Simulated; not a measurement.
# CHBINO: trial inputs and their diagnosis

Aim: try 4 inputs for CHBINO as typed, read how each ends, and find what has to change.

The runs use an electronic-structure code, Gaussian basis; the settings change from run to run.

1 further run of the same task is left out (for a known fault of the program).

**1. The relaxed structure**

The structure was relaxed beforehand with PBE0-D4 in a triple-zeta def2 set. I takes a core potential in def2 sets; no spin-orbit term is included.

6 atoms, charge 0, spin multiplicity 1.

Atoms are counted from 1 here; the program's logs count them from 0.

Angles: I1–B2–N3 135.4°, I1–B2–C4 179.2°, I1–B2–O5 128.2°, N3–B2–C4 45.3°, N3–B2–O5 96.3°, C4–B2–O5 51.0°, B2–N3–C4 78.5°, B2–C4–N3 56.2°, B2–C4–O5 52.1°, B2–C4–H6 171.2°, N3–C4–O5 108.2°, N3–C4–H6 132.7°, O5–C4–H6 119.1°, B2–O5–C4 76.9°.

**2. Try 1**

Input file in.yaml:

```yaml
crystal:
  periodic: [false, false, false]
  atoms:
    - {symbol: I, position_ang: [-2.056606, -0.024962, -1.936483]}
    - {symbol: B, position_ang: [-0.559818, -0.019346, -0.487456]}
    - {symbol: N, position_ang: [-0.521120, -0.113241, 0.997756]}
    - {symbol: C, position_ang: [0.717614, -0.009299, 0.717949]}
    - {symbol: O, position_ang: [0.846378, 0.088713, -0.674376]}
    - {symbol: H, position_ang: [1.615751, 0.014134, 1.336510]}
basis:
  gaussian: {orbitals: ANO-RCC-VTZP, fitting: {mean_field: cc-pVTZ-jkfit}, final_grid: {core_spheres: 8, valence_spheres: 7, degree: 23}}
total_charge: 1
magnetization: {spin_polarized: true, initial_magnetization: 1}
hamiltonian: {xc: {name: r2SCAN}}
output: {forces: true}
```

Started as:

```
> dft run in.yaml --threads 2 --pin off --events-out ev --progress --plain --max-ram 4352MiB
```

Log:

```text
Functional definition: r2SCAN
  name "r2SCAN"
  cite "Furness, Kaplan, Ning, Perdew & Sun, J. Phys. Chem. Lett. 11, 8208 (2020) doi:10.1021/acs.jpclett.0c02405"
  cite "Furness, Kaplan, Ning, Perdew & Sun, J. Phys. Chem. Lett. 11, 9248 (2020) doi:10.1021/acs.jpclett.0c03077"
  parent r2scan
  parameter k0 = 0.174
  parameter k1 = 0.065
  parameter a1 = 4.9479
  exchange = r2scan_x(k0 = k0, k1 = k1, a1 = a1)
  correlation = r2scan_c
Error: <dir> the basis set cc-pVTZ-JKFIT has no functions for I
```

It took 0.66 s on 2 threads of Intel Xeon at 2.50GHz, shared host.

Diagnosis: Refused before any calculation. The fitting set named has no entry for an element of this molecule. Cure: leave the fitting key out, or name a set that covers all elements and suits the basis. The input also asks for charge 1 and multiplicity 2, not those of the species named; set them back first.

**3. Try 2**

Input file in.yaml:

```yaml
crystal:
  periodic: [false, false, false]
  atoms:
    - {symbol: I, position_ang: [-2.159437, -0.026210, -2.033307]}
    - {symbol: B, position_ang: [-0.587809, -0.020313, -0.511829]}
    - {symbol: N, position_ang: [-0.547176, -0.118903, 1.047643]}
    - {symbol: C, position_ang: [0.753495, -0.009764, 0.753847]}
    - {symbol: O, position_ang: [0.888697, 0.093148, -0.708095]}
    - {symbol: H, position_ang: [1.696539, 0.014841, 1.403335]}
basis:
  gaussian: {orbitals: LANL2DZ}
total_charge: -1
magnetization: {spin_polarized: true, initial_magnetization: 1}
hamiltonian: {xc: {name: LC-wPBE}}
output: {forces: true}
```

Same command.

Log:

```text
Error: <dir> can't be read: No such file or directory (os error 2)
```

It took 0.05 s on 2 threads of Intel Xeon at 2.50GHz, shared host.

Diagnosis: Nothing was computed: the input was turned down at the start. It says: «<dir> can't be read: No such file or directory (os error 2)» No basis of that name is known. Remedy: name a listed orbital basis. The input also asks for charge -1 and multiplicity 2, not those of the species named; set them back first. Its coordinates are also moved off the relaxed structure.

**4. Try 3**

Input file in.yaml:

```yaml
crystal:
  periodic: [false, false, false]
  atoms:
    - {symbol: I, position_ang: [-3.886425, -0.047171, -3.659423]}
    - {symbol: B, position_ang: [-1.057903, -0.036558, -0.921159]}
    - {symbol: N, position_ang: [-0.984774, -0.213995, 1.885486]}
    - {symbol: C, position_ang: [1.356095, -0.017572, 1.356728]}
    - {symbol: O, position_ang: [1.599423, 0.167643, -1.274386]}
    - {symbol: H, position_ang: [3.053328, 0.026710, 2.525639]}
basis:
  gaussian: {orbitals: STO-3G}
total_charge: 1
magnetization: {spin_polarized: true, initial_magnetization: 1}
hamiltonian: {xc: {name: B3LYP5}}
```

Same command.

Log:

```text
Functional definition: B3LYP5
  name "B3LYP5"
  cite "Stephens, Devlin, Chabalowski & Frisch, J. Phys. Chem. 98, 11623 (1994) doi:10.1021/j100096a001"
  cite "Becke, Phys. Rev. A 38, 3098 (1988) doi:10.1103/PhysRevA.38.3098"
  cite "Lee, Yang & Parr, Phys. Rev. B 37, 785 (1988) doi:10.1103/PhysRevB.37.785"
  cite "Vosko, Wilk & Nusair, Can. J. Phys. 58, 1200 (1980) doi:10.1139/p80-159"
  parameter a0 = 0.2
  parameter ax = 0.72
  parameter ac = 0.81
  exchange = (1 - a0 - ax)*slater_x + ax*b88_x + a0*exact_x
  correlation = (1 - ac)*vwn5_c + ac*lyp_c
552 factors; integrals over basis functions are off by at most 5.7e-5 eV
mean field evaluation 1: about -191579.6069 eV, gradient 3.6e1 eV
mean field evaluation 2: about -190944.3253 eV, gradient 7.3e1 eV
mean field evaluation 4: about -191561.2609 eV, gradient 5.5e1 eV
mean field evaluation 8: about -191630.2837 eV, gradient 3.9e0 eV
mean field evaluation 16: about -191632.4583 eV, gradient 2.9e0 eV
mean field evaluation 32: about -191632.9066 eV, gradient 6.1e-5 eV
mean field evaluation 64: about -191632.9304 eV, gradient 1.7e0 eV
mean field evaluation 96: about -191604.2241 eV, gradient 2.4e1 eV
mean field evaluation 128: about -191631.5797 eV, gradient 6.2e0 eV
mean field evaluation 160: about -191633.9969 eV, gradient 5.7e-2 eV
mean field evaluation 192: about -191633.9967 eV, gradient 2.4e-4 eV
mean field evaluation 224: about -191633.9931 eV, gradient 1.5e-3 eV
Error: SIGTERM received: run cancelled behind 250 evaluations of the mean field
```

Run time: 91 s. Hardware: 2 threads of Intel Xeon at 2.50GHz, shared host.

What is wrong: Time ran out. The coordinates are in bohr but typed as ångström. The shortest distance is 2.06 Å (C4–H6), against 1.09 Å in the relaxed molecule. It also asks for charge 1 and multiplicity 2, another species or state than the molecule above. Fix: take the coordinates from the file in ångström, and set charge and spin to those of the species named.

**5. Try 4**

Input file in.yaml:

```yaml
crystal:
  periodic: [false, false, false]
  atoms:
    - {symbol: I, position_ang: [-2.056606, -0.024962, -1.936483]}
    - {symbol: B, position_ang: [-0.559818, -0.019346, -0.487456]}
    - {symbol: N, position_ang: [-0.521120, -0.113241, 0.997756]}
    - {symbol: C, position_ang: [0.717614, -0.009299, 0.717949]}
    - {symbol: O, position_ang: [0.846378, 0.088713, -0.674376]}
    - {symbol: H, position_ang: [1.615751, 0.014134, 1.336510]}
basis:
  gaussian: {orbitals: def2-mTZVP}
hamiltonian: {xc: {name: HF}}
correlation: {method: mp2, frozen_orbitals: {I: 9}}
output: {forces: true}
```

Launched as before.

Log:

```text
Functional definition: HF
  name "HF"
  cite "Fock, Z. Phys. 61, 126 (1930) doi:10.1007/BF01340294"
  parent pbe
  exchange = exact_x
  correlation = 0
Error: "frozen_orbitals" has no count for B
```

Wall time 0.15 s (2 threads of Intel Xeon at 2.50GHz, shared host).

What is wrong: Refused before any calculation. Frozen orbitals are typed for one element alone, and the program wants a count for each. Fix: leave frozen_orbitals out, or give every element a count that its core really has.

**6. How the tries ended**

| try | level | ended | cause | time |
| --- | --- | --- | --- | --- |
| 1 | r2SCAN/ANO-RCC-VTZP | refused | the fitting set named has no entry for an element of this molecule | 0.66 s |
| 2 | LC-wPBE/LANL2DZ | refused | no basis of that name is known | 0.05 s |
| 3 | B3LYP5/STO-3G | timeout | the coordinates are in bohr but typed as ångström | 91 s |
| 4 | MP2/def2-mTZVP | refused | frozen orbitals are typed for one element alone, and the program wants a count for each | 0.15 s |

**Reading.** 3 refused, 1 timeout. A refusal costs next to no computing time.
